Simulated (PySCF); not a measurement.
# One shape, several levels: [SnH3]− (SMILES [H][Sn-]([H])[H])

Wanted: a comparison of 3 runs (M06-2X/SBKJC, BCCD(T)/SBKJC, CCSDT(Q)/SBKJC) of [SnH3]−. Input form: a Python script.

The calculation is run with PySCF 2.14.0.

4 further runs of the same task are left out: 4 set aside as unsound or not needed.

### 1 The structure to begin with

[SnH3]− has 4 atoms, charge -1, and is taken as a singlet. As SMILES, `[H][Sn-]([H])[H]`. Geometry: a GFN2-xTB relaxation, a rough one for these elements and not checked as a minimum.

Bond lengths: Sn1–H2 1.948 Å, Sn1–H3 1.948 Å, Sn1–H4 1.949 Å. Angles: H2–Sn1–H3 93.3°, H2–Sn1–H4 93.4°, H3–Sn1–H4 93.5°.

### 2 The energy at M06-2X/SBKJC (core potential) (run 1)

geometry.xyz

```xyz
4
H3Sn
Sn    -0.006380     0.005730     0.791670
H      1.637790    -0.033600    -0.251650
H     -0.786860     1.432510    -0.280410
H     -0.844540    -1.404640    -0.259610
```

calc.py

```python
# [SnH3]-
from pyscf import gto, dft

molecule = gto.M(
    atom='geometry.xyz',
    verbose=4,
    ecp={'Sn': 'sbkjc'},
    max_memory=1860,
    charge=-1,
    basis='sbkjc',
)

ks = dft.RKS(molecule)
ks.xc = 'm06-2x'
ks.conv_tol = 1e-10
ks.grids.level = 5
ks.kernel()
if not ks.converged:
    ks = ks.newton().run(ks.mo_coeff, ks.mo_occ)

e_final = ks.e_tot
print(f'total energy: {e_final:.8f} hartree')
```

Run with:

```
$ OMP_NUM_THREADS=1 python calc.py
```

What it wrote:

```text
PySCF version 2.14.0

[INPUT] num. atoms = 4
[INPUT] num. electrons = 8
[INPUT] charge = -1
[INPUT] spin (= nelec alpha-beta = 2S) = 0
[INPUT] symmetry False subgroup None
[INPUT] Mole.unit = angstrom
[INPUT] Symbol           X                Y                Z      unit          X                Y                Z       unit  Magmom
[INPUT]  1 Sn    -0.006380000000   0.005730000000   0.791670000000 AA   -0.012056452675   0.010828130694   1.496039481034 Bohr   0.0
[INPUT]  2 H      1.637790000000  -0.033600000000  -0.251650000000 AA    3.094974549551  -0.063494797785  -0.475549579247 Bohr   0.0
[INPUT]  3 H     -0.786860000000   1.432510000000  -0.280410000000 AA   -1.486949898375   2.707051570701  -0.529898102589 Bohr   0.0
[INPUT]  4 H     -0.844540000000  -1.404640000000  -0.259610000000 AA   -1.595949301240  -2.654384903609  -0.490591799198 Bohr   0.0

nuclear repulsion = 3.81960706866862
number of shells = 10
number of NR pGTOs = 29
number of NR cGTOs = 14
basis = sbkjc
ecp = {'Sn': 'sbkjc'}

******** <class 'pyscf.dft.rks.RKS'> ********
method = RKS
initial guess = minao
damping factor = 0
level_shift factor = 0
DIIS = <class 'pyscf.scf.diis.CDIIS'>
diis_start_cycle = 1
diis_space = 8
diis_damp = 0
SCF conv_tol = 1e-10
SCF conv_tol_grad = None
SCF max_cycles = 50
direct_scf = True
direct_scf_tol = 1e-13
XC library pyscf.dft.libxc version 7.0.0
    S. Lehtola, C. Steigemann, M. J.T. Oliveira, and M. A.L. Marques.,  SoftwareX 7, 1–5 (2018)
XC functionals = m06-2x
    Y. Zhao and D. G. Truhlar.,  Theor. Chem. Acc. 120, 215 (2008)
    Y. Zhao and D. G. Truhlar.,  Theor. Chem. Acc. 120, 215 (2008)
radial grids:
    Treutler-Ahlrichs [JCP 102, 346 (1995); DOI:10.1063/1.469408] (M4) radial grids

becke partition: Becke, JCP 88, 2547 (1988); DOI:10.1063/1.454033
pruning grids: <function nwchem_prune>
grids dens level: 5
symmetrized grids: False
atomic radii adjust function: <function treutler_atomic_radii_adjust>
small_rho_cutoff = 0
Set gradient conv threshold to 1e-05
Initial guess from minao.
tot grids = 117624
init E= -4.53742053628371
  HOMO = -0.167797586852939  LUMO = 0.0393597500303705  gap/eV = 5.63704
cycle= 1 E= -5.13632104971341  delta_E= -0.599  |g|= 0.0924  |ddm|= 1.67
  HOMO = -0.0353990506317601  LUMO = 0.230856750860262  gap/eV = 7.24519
cycle= 2 E= -5.14178686287577  delta_E= -0.00547  |g|= 0.0246  |ddm|= 0.271
  HOMO = -0.0396040092451446  LUMO = 0.225506555557241  gap/eV = 7.21403
cycle= 3 E= -5.14209441017412  delta_E= -0.000308  |g|= 0.00427  |ddm|= 0.046
  HOMO = -0.0421260038415561  LUMO = 0.224027615685441  gap/eV = 7.24241
cycle= 4 E= -5.142109341048  delta_E= -1.49e-05  |g|= 0.000962  |ddm|= 0.0129
  HOMO = -0.0418817155524018  LUMO = 0.224081012572424  gap/eV = 7.23721
cycle= 5 E= -5.14211019515322  delta_E= -8.54e-07  |g|= 4.08e-05  |ddm|= 0.00445
  HOMO = -0.0418724635736072  LUMO = 0.224078497705471  gap/eV = 7.23689
cycle= 6 E= -5.14211019743563  delta_E= -2.28e-09  |g|= 4.13e-06  |ddm|= 0.000212
  HOMO = -0.041872877305873  LUMO = 0.224078928244163  gap/eV = 7.23692
cycle= 7 E= -5.14211019745126  delta_E= -1.56e-11  |g|= 2.55e-07  |ddm|= 1.58e-05
  HOMO = -0.0418729426103448  LUMO = 0.224078832466844  gap/eV = 7.23692
Extra cycle  E= -5.14211019745131  delta_E= -5.68e-14  |g|= 8.14e-08  |ddm|= 8.53e-07
converged SCF energy = -5.14211019745131
total energy: -5.14211020 hartree
```

Wall time 3.9 s (1 thread of AMD EPYC 7R43 (Zen 3), shared host); peak memory 0.16 GiB.

### 3 The energy at BCCD(T)/SBKJC (core potential) (run 2)

run.py

```python
# [SnH3]-
from pyscf import gto, scf, cc
from pyscf.cc.bccd import bccd_kernel_

mol = gto.Mole()
mol.atom = 'Sn -0.006380 0.005730 0.791670; H 1.637790 -0.033600 -0.251650; H -0.786860 1.432510 -0.280410; H -0.844540 -1.404640 -0.259610'
mol.basis = 'sbkjc'
mol.ecp = {'Sn': 'sbkjc'}
mol.verbose = 4
mol.max_memory = 1860
mol.charge = -1
mol.build()

myscf = scf.RHF(mol)
myscf.conv_tol = 1e-10
myscf.kernel()
if not myscf.converged:
    myscf = myscf.newton().run(myscf.mo_coeff, myscf.mo_occ)

mycc = cc.CCSD(myscf).run()
mycc = bccd_kernel_(mycc, diis=True)
e_t = mycc.ccsd_t()
energy = mycc.e_tot + e_t
print('Final energy', energy)
```

Run with:

```
$ OMP_NUM_THREADS=1 python run.py
```

What it wrote:

```text
PySCF version 2.14.0

[INPUT] num. atoms = 4
[INPUT] num. electrons = 8
[INPUT] charge = -1
[INPUT] spin (= nelec alpha-beta = 2S) = 0
[INPUT] symmetry False subgroup None
[INPUT] Mole.unit = angstrom
[INPUT] Symbol           X                Y                Z      unit          X                Y                Z       unit  Magmom
[INPUT]  1 Sn    -0.006380000000   0.005730000000   0.791670000000 AA   -0.012056452675   0.010828130694   1.496039481034 Bohr   0.0
[INPUT]  2 H      1.637790000000  -0.033600000000  -0.251650000000 AA    3.094974549551  -0.063494797785  -0.475549579247 Bohr   0.0
[INPUT]  3 H     -0.786860000000   1.432510000000  -0.280410000000 AA   -1.486949898375   2.707051570701  -0.529898102589 Bohr   0.0
[INPUT]  4 H     -0.844540000000  -1.404640000000  -0.259610000000 AA   -1.595949301240  -2.654384903609  -0.490591799198 Bohr   0.0

nuclear repulsion = 3.81960706866862
number of shells = 10
number of NR pGTOs = 29
number of NR cGTOs = 14
basis = sbkjc
ecp = {'Sn': 'sbkjc'}

[... 33 lines left out ...]
converged SCF energy = -4.96534393831814
[... 11 lines left out ...]
Init t2, MP2 energy = -5.0182286411044  E_corr(MP2) -0.0528847027862616
[... 11 lines left out ...]
CCSD converged
[... 22 lines left out ...]
CCSD converged
[... 21 lines left out ...]
CCSD converged
[... 3 lines left out ...]
******** <class 'pyscf.cc.ccsd.CCSD'> ********
CC2 = 0
CCSD nocc = 4, nmo = 14
max_cycle = 50
direct = 0
conv_tol = 1e-07
conv_tol_normt = 1e-05
diis_space = 6
diis_start_cycle = 0
diis_start_energy_diff = 1e+09
Init E_corr(CCSD) = -0.0799242507480748
cycle = 1  E_corr(CCSD) = -0.079928842882739  dE = -4.59213466e-06  norm(t1,t2) = 0.000364708
cycle = 2  E_corr(CCSD) = -0.0799296324443399  dE = -7.89561601e-07  norm(t1,t2) = 5.96045e-05
cycle = 3  E_corr(CCSD) = -0.0799293345829213  dE = 2.97861419e-07  norm(t1,t2) = 2.02423e-05
cycle = 4  E_corr(CCSD) = -0.0799287396601732  dE = 5.94922748e-07  norm(t1,t2) = 4.40166e-06
cycle = 5  E_corr(CCSD) = -0.0799284912408595  dE = 2.48419314e-07  norm(t1,t2) = 1.28059e-06
cycle = 6  E_corr(CCSD) = -0.0799284367582386  dE = 5.44826209e-08  norm(t1,t2) = 4.05482e-07
CCSD converged
E(CCSD) = -5.043038466447862  E_corr = -0.07992843675823862
BCC iter:    2  E:      -5.043038466448  dE:    5.075e-07  |t1|:    7.029e-06
CCSD(T) correction = -0.00081594312434849
Final energy -5.04385440957221
```

It took 2.8 s on 1 thread of AMD EPYC 7R43 (Zen 3), shared host; peak memory 0.097 GiB.

### 4 The energy at CCSDT(Q)/SBKJC (core potential) (run 3)

Edit geometry.xyz of step 2 so:

```diff
@@ -1,3 +1,3 @@
 4
-H3Sn
+
 Sn    -0.006380     0.005730     0.791670
```

input.py

```python
# [SnH3]-
from pyscf import gto, cc

mol = gto.M(
    atom='geometry.xyz',
    basis='sbkjc',
    verbose=3,
    max_memory=1860,
    charge=-1,
    ecp={'Sn': 'sbkjc'},
)

hf = mol.RHF()
hf.conv_tol = 1e-10
hf.kernel()
if not hf.converged:
    hf = hf.newton().run(hf.mo_coeff, hf.mo_occ)

mycc = cc.CCSDT(hf)
mycc.kernel()
e_bracket, e_q = mycc.ccsdt_q()
e_final = mycc.e_tot + e_q
print(f'total energy: {e_final:.8f} hartree')
```

Run with:

```
$ OMP_NUM_THREADS=1 python input.py
```

What it wrote:

```text
converged SCF energy = -4.96534393831814
_make_eris_incore_RCCSDT

WARN: A large `blksize` is being used, which may cause large memory consumption
      for storing contraction intermediates. If memory is sufficient, consider using
      `pyscf.cc.rccsdt_highm.RCCSDT` instead.

WARN: A large `blksize_oovv` is being used, which may cause large memory consumption
      for storing contraction intermediates. If memory is sufficient, consider using
      `pyscf.cc.rccsdt_highm.RCCSDT` instead.

WARN: A large `blksize_oooo` is being used, which may cause large memory consumption
      for storing contraction intermediates. If memory is sufficient, consider using
      `pyscf.cc.rccsdt_highm.RCCSDT` instead.

RCCSDT converged
E(RCCSDT) = -5.044166302799733   E_corr = -0.07882236448159
E_corr(same-spin) = -0.00331904143641625
E_corr(oppo-spin) = -0.0755033230451738
_make_eris_incore_RCCSDT
total energy: -5.04420732 hartree
```

Wall time 2.6 s (1 thread of AMD EPYC 7R43 (Zen 3), shared host); peak memory 0.12 GiB.

### 5 All runs side by side

```csv
run,level,integration grid,frozen core orbitals,energy (Eh),HOMO energy (eV),LUMO energy (eV),HOMO–LUMO gap (eV),wall time
1,M06-2X/SBKJC (core potential),5,–,-5.142110,-1.14,6.10,7.24,3.9 s
2,BCCD(T)/SBKJC (core potential),–,0,-5.043854,–,–,–,2.8 s
3,CCSDT(Q)/SBKJC (core potential),–,0,-5.044207,-2.27,7.82,10.09,2.6 s
```

### 6 Summary of results

| quantity | value |
| --- | --- |
| run 3: total energy | -5.04421 Eh |
| run 3: HOMO energy (Hartree–Fock orbitals) | -2.27 eV |
| run 3: LUMO energy (Hartree–Fock orbitals) | 7.82 eV |
| run 3: HOMO–LUMO gap (to an unbound level, set by the basis) | 10.09 eV |
| run 3: correlation energy | -78.9 mEh |
| run 3: T1 diagnostic | 0.017 |

All runs together took 9.3 s, the longest 3.9 s.
